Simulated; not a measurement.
**CHGaS (singlet): from a generated start to a stationary point**

Aim: relax a generated start of CHGaS (singlet) and see which bonds hold.

The runs use an electronic-structure code, Gaussian basis; RKS PBE0/def2-TZVP.

## Step 1: The system as given

4 atoms, charge 0, spin multiplicity 1.

Atoms are counted from 1 here; the program's logs count them from 0.

Bond lengths: C1–Ga2 1.962 Å, Ga2–S3 2.289 Å, S3–H4 1.332 Å. Angles: C1–Ga2–S3 172.8°, Ga2–S3–H4 92.9°.

The start was built by rule and, where that kept it together, relaxed with GFN2-xTB. Sticks and bond lists go by distance. No spin-orbit coupling is included. 

## Step 2: The run

in.yaml reads:

```yaml
crystal:
  periodic: [false, false, false]
  atoms:
    - {symbol: C, position_ang: [-2.411673, 0.104017, 0.000104]}
    - {symbol: Ga, position_ang: [-0.450021, 0.077061, 0.000253]}
    - {symbol: S, position_ang: [1.816902, -0.240102, -0.000734]}
    - {symbol: H, position_ang: [2.067352, 1.068143, 0.004602]}
basis:
  gaussian: {orbitals: def2-TZVP}
hamiltonian: {xc: pbe0}
relax: {f_tol: 0.004, max_steps: 80}
```

Command:

```sh
> dft run in.yaml --threads 1 --pin off --events-out ev --progress --plain --max-ram 2176MiB
```

Output, cut to the lines that bear on the results:

```text
Functional definition: PBE0
  name "PBE0"
  cite "Adamo & Barone, J. Chem. Phys. 110, 6158 (1999) doi:10.1063/1.478522"
  cite "Perdew, Burke & Ernzerhof, Phys. Rev. Lett. 77, 3865 (1996) doi:10.1103/PhysRevLett.77.3865"
  parent pbe
[...]
908 factors; their error is unknown
[...]
mean field -64249.64143674 eV, -2361.1307728289 hartree, gradient 7.1e-6 eV, S^2 0.000000; 1 other end points of the search recorded, 0 dependent functions left out
[...]
reference -64249.64146077 eV, -2361.1307737122 hartree; 27, 27 occupied and 95, 95 virtual orbitals, 908 factors
relax step   1: F+E_penalty+E_count = -64249.64143674 eV  Δ(F+E_penalty+E_count) = +0.000e0 eV  max|allowed force component| = 1.155e0 eV/Å  Δτ_max = 0.0000 Å  (62 SCF iters, accepted)
[...]
relax step   6: F+E_penalty+E_count = -64249.73418557 eV  Δ(F+E_penalty+E_count) = -1.470e-4 eV  max|allowed force component| = 1.541e-2 eV/Å  Δτ_max = 0.0072 Å  (51 SCF iters, accepted)
[...]
relax step   7: F+E_penalty+E_count = -64249.73420469 eV  Δ(F+E_penalty+E_count) = -1.912e-5 eV  max|allowed force component| = 1.291e-3 eV/Å  Δτ_max = 0.0026 Å  (49 SCF iters, accepted)
908 factors; their error is unknown
[...]
mean field -64249.73420469 eV, -2361.1341819885 hartree, gradient 4.2e-6 eV, S^2 0.000000; 2 other end points of the search recorded, 0 dependent functions left out
[...]
reference -64249.73422873 eV, -2361.1341828716 hartree; 27, 27 occupied and 95, 95 virtual orbitals, 908 factors
Total energy: -64249.73422873 eV, -2361.1341828716 hartree
Atom 0 at    -2.310216     0.157402     0.000334 Å, force     0.000044     0.000072     0.000000 eV/Å
Atom 1 at    -0.413230     0.003749    -0.000039 Å, force     0.001291    -0.000076    -0.000000 eV/Å
Atom 2 at     1.756633    -0.238668    -0.000736 Å, force    -0.000939     0.000283     0.000001 eV/Å
Atom 3 at     1.989373     1.086636     0.004667 Å, force    -0.000396    -0.000279    -0.000001 eV/Å
Dipole moment:     0.605554     0.116856     0.000553 e Å
```

Run time: 61 s. Hardware: 1 thread of Arm Neoverse V1, shared host; peak memory 0.3 GiB.

Energy and force along the way:

| step | energy from step 1 (eV) | largest force component (eV/Å) |
| --- | --- | --- |
| 1 | 0.0000 | 1.1553 |
| 2 | -0.0805 | 0.4028 |
| 3 | -0.0917 | 0.0609 |
| 4 | -0.0923 | 0.0319 |
| 5 | -0.0926 | 0.0695 |
| 6 | -0.0927 | 0.0154 |
| 7 | -0.0928 | 0.0013 |

Bonds that changed most:

| bond | before (Å) | after (Å) | change (Å) |
| --- | --- | --- | --- |
| Ga2–S3 | 2.289 | 2.183 | -0.106 |
| C1–Ga2 | 1.962 | 1.903 | -0.059 |
| S3–H4 | 1.332 | 1.346 | +0.014 |

Mulliken charges at the end point, from the report:

| atom | value (e) |
| --- | --- |
| C1 | -0.27 |
| Ga2 | 0.33 |
| S3 | -0.25 |
| H4 | 0.18 |

At the end: Bond lengths: C1–Ga2 1.903 Å, Ga2–S3 2.183 Å, S3–H4 1.346 Å. Angles: C1–Ga2–S3 178.3°, Ga2–S3–H4 93.6°.

## Step 3: Summary of results

| quantity | value |
| --- | --- |
| steps | 7 |
| energy gained | 0.093 eV |
| shift from the start (rms) | 0.086 Å |
| total energy | -64249.7342 eV |
| dipole moment | 2.96 D |

**Reading.** The bonds of the start are those of the end. Ga2–S3 went from 2.289 to 2.183 Å. No vibrations were run, so this is a stationary point, not a proven minimum, and this spin need not be the ground state's.
